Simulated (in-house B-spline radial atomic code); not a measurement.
**Np⁷³⁺: binding energies from hole states**

Wanted: ΔSCF binding energies of Np⁷³⁺.

The numbers are computed with in-house B-spline radial atomic code version 1 (Dirac-Hartree-Fock, average of configuration, Fermi nucleus, basis-set limit), except any that are marked as measured or tabulated.

## Step 1: The atom as given

```
element       : neptunium (Z = 93)
charge        : +73
electrons     : 20
configuration : [Ar] 3d2
Hamiltonian   : Dirac-Coulomb
nucleus       : Fermi, rms radius 5.744 fm
```

The outer shells:

[Ar] 3d2
```
[Ar] core
3d [↑ ][↑ ][  ][  ][  ]
```

The boxes draw the filling by Hund's rule, which heavy ions in jj coupling don't follow; these runs average over all states of the configuration.

Settings of the run:

```ini
Z = 93
electrons = 20.0
configuration = [Ar] 3d2
hamiltonian = dirac
method = hf
spin_polarised = False
nucleus = fermi
rms_radius = 5.743554869145866
mass_number = 237
atomic_mass = 237.04817164
speed_of_light = 137.035999084
```

This reference run was done before. Its total energy is -22602.853888 hartree, and its levels are (the highest eight at most):

| orbital | occupation | energy (eV) | <r> (bohr) |
| --- | --- | --- | --- |
| 2s1/2 | 2 | -28520.7 | 0.05519 |
| 2p1/2 | 2 | -27743.8 | 0.04465 |
| 2p3/2 | 4 | -23643.1 | 0.05472 |
| 3s1/2 | 2 | -11041.0 | 0.1378 |
| 3p1/2 | 2 | -10719.2 | 0.1288 |
| 3p3/2 | 4 | -9647.85 | 0.1444 |
| 3d3/2 | 0.8 | -9275.89 | 0.1230 |
| 3d5/2 | 1.2 | -9050.88 | 0.1276 |

## Step 2: The 1s hole

Changes to the settings of step 1:

```diff
@@ -1,4 +1,4 @@
 Z = 93
-electrons = 20.0
-configuration = [Ar] 3d2
+electrons = 19.0
+configuration = 1s1 2s2 2p6 3s2 3p6 3d2
 hamiltonian = dirac
```

Main fields of the result record, rounded:

```text
{
  "status": "converged",
  "iterations": 7,
  "energy [hartree]": {"total": -17987.37984, "kinetic": 22752.8087066, "nuclear": -42467.7607754, "coulomb": 1896.6938948, "exact_exchange": -169.121665943},
  "breit [hartree]": {"gaunt": 16.82046, "retardation": -2.066463, "frequency_dependence": -0.5363609},
  "qed [hartree]": {"self_energy": 22.01525, "uehling": -5.427622, "wichmann_kroll": 0.2923374},
  "total_with_corrections [hartree]": -17956.2515117,
  "orbitals [hartree, bohr; first row names the columns]": [
    ["name", "occ", "eps", "<r>"],
    ["1s1/2", 1.0, -4685.5153, 0.013412],
    ["2s1/2", 2.0, -1069.4222, 0.054696],
    ["2p1/2", 2.0, -1046.2785, 0.044033],
    ["2p3/2", 4.0, -889.63302, 0.054131],
    ["3s1/2", 2.0, -415.27138, 0.1364],
    ["3p1/2", 2.0, -404.66318, 0.12698],
    ["3p3/2", 4.0, -363.67207, 0.14262],
    ["3d3/2", 0.8, -350.11548, 0.1213],
    ["3d5/2", 1.2, -341.42413, 0.12597]
  ],
  "sum_r [bohr^k]": {"-1": 456.7377, "1": 1.772864, "2": 0.237132},
  "energy_minus_base [hartree]": 4615.47405,
  "energy_minus_base_with_corrections [hartree]": 4587.30143
}
```

Run time: 0.29 s. Hardware: 1 thread, shared host.

energy_minus_base is the energy less that of the reference run.

## Step 3: The 2s hole

Changes to the settings of step 2:

```diff
@@ -2,3 +2,3 @@
 electrons = 19.0
-configuration = 1s1 2s2 2p6 3s2 3p6 3d2
+configuration = 1s2 2s1 2p6 3s2 3p6 3d2
 hamiltonian = dirac
```

From the record:

```text
{
  "status": "converged",
  "iterations": 7,
  "energy [hartree]": {"total": -21555.1604792, "kinetic": 27442.1399064, "nuclear": -50839.1082407, "coulomb": 2059.49346507, "exact_exchange": -217.685609976},
  "breit [hartree]": {"gaunt": 34.67047, "retardation": -3.340378, "frequency_dependence": -1.046734},
  "qed [hartree]": {"self_energy": 32.94265, "uehling": -8.38066, "wichmann_kroll": 0.4531566},
  "total_with_corrections [hartree]": -21499.8293905,
  "orbitals [hartree, bohr; first row names the columns]": [
    ["name", "occ", "eps", "<r>"],
    ["1s1/2", 2.0, -4638.3236, 0.013437],
    ["2s1/2", 1.0, -1063.7836, 0.055131],
    ["2p1/2", 2.0, -1035.1609, 0.044449],
    ["2p3/2", 4.0, -882.92462, 0.054474],
    ["3s1/2", 2.0, -413.56477, 0.13684],
    ["3p1/2", 2.0, -402.57495, 0.12766],
    ["3p3/2", 4.0, -362.4115, 0.14312],
    ["3d3/2", 0.8, -349.63689, 0.1216],
    ["3d5/2", 1.2, -341.05558, 0.12622]
  ],
  "sum_r [bohr^k]": {"-1": 546.8029, "1": 1.739028, "2": 0.2356122},
  "energy_minus_base [hartree]": 1047.69341,
  "energy_minus_base_with_corrections [hartree]": 1043.72355
}
```

Wall time 0.29 s (1 thread, shared host).

## Step 4: The 2p1/2 hole

In configurations, a minus sign after the shell means j = l − 1/2 and a plus sign j = l + 1/2; the count of electrons follows.

Changes to the settings of step 3:

```diff
@@ -2,3 +2,3 @@
 electrons = 19.0
-configuration = 1s2 2s1 2p6 3s2 3p6 3d2
+configuration = 1s2 2s2 2p-1 2p+4 3s2 3p6 3d2
 hamiltonian = dirac
```

From the record:

```text
{
  "status": "converged",
  "iterations": 7,
  "energy [hartree]": {"total": -21583.8504005, "kinetic": 27490.4080585, "nuclear": -50888.8367246, "coulomb": 2033.09597195, "exact_exchange": -218.517706435},
  "breit [hartree]": {"gaunt": 33.12376, "retardation": -3.2048, "frequency_dependence": -1.039627},
  "qed [hartree]": {"self_energy": 34.92571, "uehling": -8.875215, "wichmann_kroll": 0.4772511},
  "total_with_corrections [hartree]": -21528.4083018,
  "orbitals [hartree, bohr; first row names the columns]": [
    ["name", "occ", "eps", "<r>"],
    ["1s1/2", 2.0, -4643.6636, 0.013426],
    ["2s1/2", 2.0, -1063.7138, 0.054963],
    ["2p1/2", 1.0, -1039.0605, 0.044566],
    ["2p3/2", 4.0, -885.44005, 0.054384],
    ["3s1/2", 2.0, -414.12209, 0.13677],
    ["3p1/2", 2.0, -402.54476, 0.12751],
    ["3p3/2", 4.0, -362.7794, 0.14298],
    ["3d3/2", 0.8, -349.62353, 0.12159],
    ["3d5/2", 1.2, -341.2888, 0.12609]
  ],
  "sum_r [bohr^k]": {"-1": 547.3475, "1": 1.747962, "2": 0.236348},
  "energy_minus_base [hartree]": 1019.00349,
  "energy_minus_base_with_corrections [hartree]": 1015.14464
}
```

Wall time 0.29 s (1 thread, shared host).

## Step 5: The 2p3/2 hole

Changes to the settings of step 4:

```diff
@@ -2,3 +2,3 @@
 electrons = 19.0
-configuration = 1s2 2s2 2p-1 2p+4 3s2 3p6 3d2
+configuration = 1s2 2s2 2p-2 2p+3 3s2 3p6 3d2
 hamiltonian = dirac
```

From the record:

```text
{
  "status": "converged",
  "iterations": 7,
  "energy [hartree]": {"total": -21734.4033129, "kinetic": 28066.8797908, "nuclear": -51640.0188693, "coulomb": 2061.2242808, "exact_exchange": -222.488515163},
  "breit [hartree]": {"gaunt": 34.66812, "retardation": -3.194362, "frequency_dependence": -0.8039844},
  "qed [hartree]": {"self_energy": 34.92647, "uehling": -8.961808, "wichmann_kroll": 0.4827703},
  "total_with_corrections [hartree]": -21677.2520254,
  "orbitals [hartree, bohr; first row names the columns]": [
    ["name", "occ", "eps", "<r>"],
    ["1s1/2", 2.0, -4637.7828, 0.013432],
    ["2s1/2", 2.0, -1062.1667, 0.055014],
    ["2p1/2", 2.0, -1036.1214, 0.044454],
    ["2p3/2", 3.0, -884.16785, 0.054653],
    ["3s1/2", 2.0, -413.82163, 0.13687],
    ["3p1/2", 2.0, -402.62563, 0.12765],
    ["3p3/2", 4.0, -362.30633, 0.14299],
    ["3d3/2", 0.8, -349.71298, 0.12156],
    ["3d5/2", 1.2, -340.94333, 0.12626]
  ],
  "sum_r [bohr^k]": {"-1": 555.4258, "1": 1.73953, "2": 0.2356539},
  "energy_minus_base [hartree]": 868.450575,
  "energy_minus_base_with_corrections [hartree]": 866.300916
}
```

Run time: 0.29 s. Hardware: 1 thread, shared host.

## Step 6: The 3s hole

Changes to the settings of step 5:

```diff
@@ -2,3 +2,3 @@
 electrons = 19.0
-configuration = 1s2 2s2 2p-2 2p+3 3s2 3p6 3d2
+configuration = 1s2 2s2 2p6 3s1 3p6 3d2
 hamiltonian = dirac
```

From the record:

```text
{
  "status": "converged",
  "iterations": 7,
  "energy [hartree]": {"total": -22197.1621934, "kinetic": 28414.7934402, "nuclear": -52543.5807728, "coulomb": 2165.90652273, "exact_exchange": -234.281383598},
  "breit [hartree]": {"gaunt": 36.55258, "retardation": -3.489313, "frequency_dependence": -1.025523},
  "qed [hartree]": {"self_energy": 34.56502, "uehling": -8.79963, "wichmann_kroll": 0.4746999},
  "total_with_corrections [hartree]": -22138.850736,
  "orbitals [hartree, bohr; first row names the columns]": [
    ["name", "occ", "eps", "<r>"],
    ["1s1/2", 2.0, -4626.5916, 0.013437],
    ["2s1/2", 2.0, -1055.9046, 0.055192],
    ["2p1/2", 2.0, -1027.9098, 0.044612],
    ["2p3/2", 4.0, -876.91706, 0.054669],
    ["3s1/2", 1.0, -412.17336, 0.13735],
    ["3p1/2", 2.0, -399.86323, 0.12829],
    ["3p3/2", 4.0, -360.13992, 0.14384],
    ["3d3/2", 0.8, -347.32222, 0.12238],
    ["3d5/2", 1.2, -338.94953, 0.12698]
  ],
  "sum_r [bohr^k]": {"-1": 565.1384, "1": 1.664721, "2": 0.2197799},
  "energy_minus_base [hartree]": 405.691695,
  "energy_minus_base_with_corrections [hartree]": 404.702205
}
```

Wall time 0.31 s (1 thread, shared host).

Radial density 4πr²n(r) and radial functions P(r) = rR(r):

| r (bohr) | 4πr²n | 3s1/2 | 3d5/2 |
| --- | --- | --- | --- |
| 0.000950 | 22.14 | 0.5921 | 0.0001 |
| 0.00132 | 33.67 | 0.7227 | 0.0002 |
| 0.00184 | 49.94 | 0.8670 | 0.0004 |
| 0.00256 | 71.10 | 1.0108 | 0.0010 |
| 0.00356 | 96.03 | 1.1310 | 0.0026 |
| 0.00495 | 120.9 | 1.1874 | 0.0065 |
| 0.00689 | 138.7 | 1.1190 | 0.0162 |
| 0.00958 | 142.3 | 0.8505 | 0.0392 |
| 0.0133 | 132.5 | 0.3202 | 0.0917 |
| 0.0185 | 124.6 | -0.4690 | 0.2064 |
| 0.0258 | 138.7 | -1.3364 | 0.4410 |
| 0.0359 | 162.5 | -1.8242 | 0.8660 |
| 0.0499 | 147.9 | -1.3599 | 1.5233 |
| 0.0694 | 95.66 | 0.2694 | 2.3157 |
| 0.0966 | 77.79 | 2.2619 | 2.8791 |
| 0.134 | 78.57 | 3.0498 | 2.7177 |
| 0.187 | 37.16 | 2.0849 | 1.7437 |
| 0.260 | 5.320 | 0.7135 | 0.6618 |
| 0.362 | 0.1530 | 0.1011 | 0.1194 |
| 0.503 | 0.0005311 | 0.0045 | 0.0078 |

Clear maxima of the radial density (full grid of the record): 0.0081, 0.036, 0.11 bohr.

X-ray form factor of the spherical density:

| sinθ/λ (1/Å) | f (electrons) |
| --- | --- |
| 0 | 19.000 |
| 0.1 | 18.984 |
| 0.2 | 18.935 |
| 0.3 | 18.855 |
| 0.4 | 18.744 |
| 0.6 | 18.431 |
| 0.8 | 18.006 |
| 1 | 17.483 |
| 1.4 | 16.204 |
| 1.8 | 14.728 |
| 2.5 | 12.075 |
| 4 | 7.854 |
| 6 | 5.454 |

## Step 7: The 3p1/2 hole

Changes to the settings of step 6:

```diff
@@ -2,3 +2,3 @@
 electrons = 19.0
-configuration = 1s2 2s2 2p6 3s1 3p6 3d2
+configuration = 1s2 2s2 2p6 3s2 3p-1 3p+4 3d2
 hamiltonian = dirac
```

From the record:

```text
{
  "status": "converged",
  "iterations": 7,
  "energy [hartree]": {"total": -22209.0057104, "kinetic": 28433.2365436, "nuclear": -52563.7695561, "coulomb": 2157.01561478, "exact_exchange": -235.488312685},
  "breit [hartree]": {"gaunt": 36.18051, "retardation": -3.452291, "frequency_dependence": -1.033627},
  "qed [hartree]": {"self_energy": 35.06313, "uehling": -8.924979, "wichmann_kroll": 0.4807017},
  "total_with_corrections [hartree]": -22150.6578229,
  "orbitals [hartree, bohr; first row names the columns]": [
    ["name", "occ", "eps", "<r>"],
    ["1s1/2", 2.0, -4627.7898, 0.013435],
    ["2s1/2", 2.0, -1056.7389, 0.055136],
    ["2p1/2", 2.0, -1028.1461, 0.04465],
    ["2p3/2", 4.0, -877.54124, 0.054654],
    ["3s1/2", 2.0, -411.68909, 0.13739],
    ["3p1/2", 1.0, -400.80805, 0.12818],
    ["3p3/2", 4.0, -360.71716, 0.14374],
    ["3d3/2", 0.8, -347.20702, 0.12231],
    ["3d5/2", 1.2, -339.28614, 0.12691]
  ],
  "sum_r [bohr^k]": {"-1": 565.358, "1": 1.673105, "2": 0.2220108},
  "energy_minus_base [hartree]": 393.848178,
  "energy_minus_base_with_corrections [hartree]": 392.895118
}
```

Wall time 0.29 s (1 thread, shared host).

## Step 8: The 3p3/2 hole

Changes to the settings of step 7:

```diff
@@ -2,3 +2,3 @@
 electrons = 19.0
-configuration = 1s2 2s2 2p6 3s2 3p-1 3p+4 3d2
+configuration = 1s2 2s2 2p6 3s2 3p-2 3p+3 3d2
 hamiltonian = dirac
```

From the record:

```text
{
  "status": "converged",
  "iterations": 7,
  "energy [hartree]": {"total": -22248.3551647, "kinetic": 28584.0791821, "nuclear": -52766.1611849, "coulomb": 2170.40110966, "exact_exchange": -236.674271471},
  "breit [hartree]": {"gaunt": 36.54021, "retardation": -3.449128, "frequency_dependence": -0.961148},
  "qed [hartree]": {"self_energy": 35.07017, "uehling": -8.951047, "wichmann_kroll": 0.4823358},
  "total_with_corrections [hartree]": -22189.5896622,
  "orbitals [hartree, bohr; first row names the columns]": [
    ["name", "occ", "eps", "<r>"],
    ["1s1/2", 2.0, -4626.1894, 0.013436],
    ["2s1/2", 2.0, -1055.9461, 0.055153],
    ["2p1/2", 2.0, -1027.7586, 0.044611],
    ["2p3/2", 4.0, -876.58525, 0.054719],
    ["3s1/2", 2.0, -411.33568, 0.13744],
    ["3p1/2", 2.0, -400.08491, 0.12832],
    ["3p3/2", 3.0, -360.48938, 0.14377],
    ["3d3/2", 0.8, -347.22773, 0.12242],
    ["3d5/2", 1.2, -338.67302, 0.12699]
  ],
  "sum_r [bohr^k]": {"-1": 567.5346, "1": 1.658423, "2": 0.2175274},
  "energy_minus_base [hartree]": 354.498723,
  "energy_minus_base_with_corrections [hartree]": 353.963279
}
```

Run time: 0.31 s. Hardware: 1 thread, shared host.

## Step 9: The 3d hole

Changes to the settings of step 8:

```diff
@@ -2,3 +2,3 @@
 electrons = 19.0
-configuration = 1s2 2s2 2p6 3s2 3p-2 3p+3 3d2
+configuration = 1s2 2s2 2p6 3s2 3p6 3d1
 hamiltonian = dirac
```

From the record:

```text
{
  "status": "converged",
  "iterations": 7,
  "energy [hartree]": {"total": -22267.0044115, "kinetic": 28615.6562259, "nuclear": -52807.5428016, "coulomb": 2167.57747216, "exact_exchange": -242.695307993},
  "breit [hartree]": {"gaunt": 36.8194, "retardation": -3.493301, "frequency_dependence": -1.01471},
  "qed [hartree]": {"self_energy": 35.15435, "uehling": -8.951655, "wichmann_kroll": 0.4824346},
  "total_with_corrections [hartree]": -22207.9735793,
  "orbitals [hartree, bohr; first row names the columns]": [
    ["name", "occ", "eps", "<r>"],
    ["1s1/2", 2.0, -4626.0423, 0.013437],
    ["2s1/2", 2.0, -1056.6433, 0.055155],
    ["2p1/2", 2.0, -1028.2223, 0.044618],
    ["2p3/2", 4.0, -877.35982, 0.054669],
    ["3s1/2", 2.0, -412.12524, 0.13735],
    ["3p1/2", 2.0, -400.45318, 0.12825],
    ["3p3/2", 4.0, -360.72658, 0.14373],
    ["3d3/2", 0.4, -347.82972, 0.12228],
    ["3d5/2", 0.6, -339.4535, 0.12686]
  ],
  "sum_r [bohr^k]": {"-1": 567.9796, "1": 1.67624, "2": 0.2231531},
  "energy_minus_base [hartree]": 335.849477,
  "energy_minus_base_with_corrections [hartree]": 335.579362
}
```

Wall time 0.27 s (1 thread, shared host).

## Step 10: Binding energies

| hole | ΔSCF (eV) | with Breit, QED, recoil (eV) | −ε of the parent (eV) | −ε less ΔSCF (eV) |
| --- | --- | --- | --- | --- |
| 1s | 125593.4 | 124826.8 | 125638.4 | 44.93 |
| 2s | 28509.2 | 28401.2 | 28520.7 | 11.51 |
| 2p1/2 | 27728.5 | 27623.5 | 27743.8 | 15.32 |
| 2p3/2 | 23631.7 | 23573.2 | 23643.1 | 11.38 |
| 3s | 11039.4 | 11012.5 | 11041.0 | 1.56 |
| 3p1/2 | 10717.2 | 10691.2 | 10719.2 | 2.02 |
| 3p3/2 | 9646.40 | 9631.83 | 9647.85 | 1.45 |
| 3d | 9138.93 | 9131.58 | - | - |

What this shows: Every ΔSCF value lies below −ε, since the other electrons relax into the hole: by 44.9 eV for 1s and 1.45 eV for 3p3/2. The difference of the 1s and 2p3/2 holes gives a Kα1 line at 101253.6 eV for this charge state (with Breit, QED and recoil). The spin-orbit splitting of the 2p hole is 4050.24 eV with those corrections. A dash stands where an open shell is averaged over j, so that no single parent level belongs to the hole. Values are for the free ion, measured from the vacuum level.
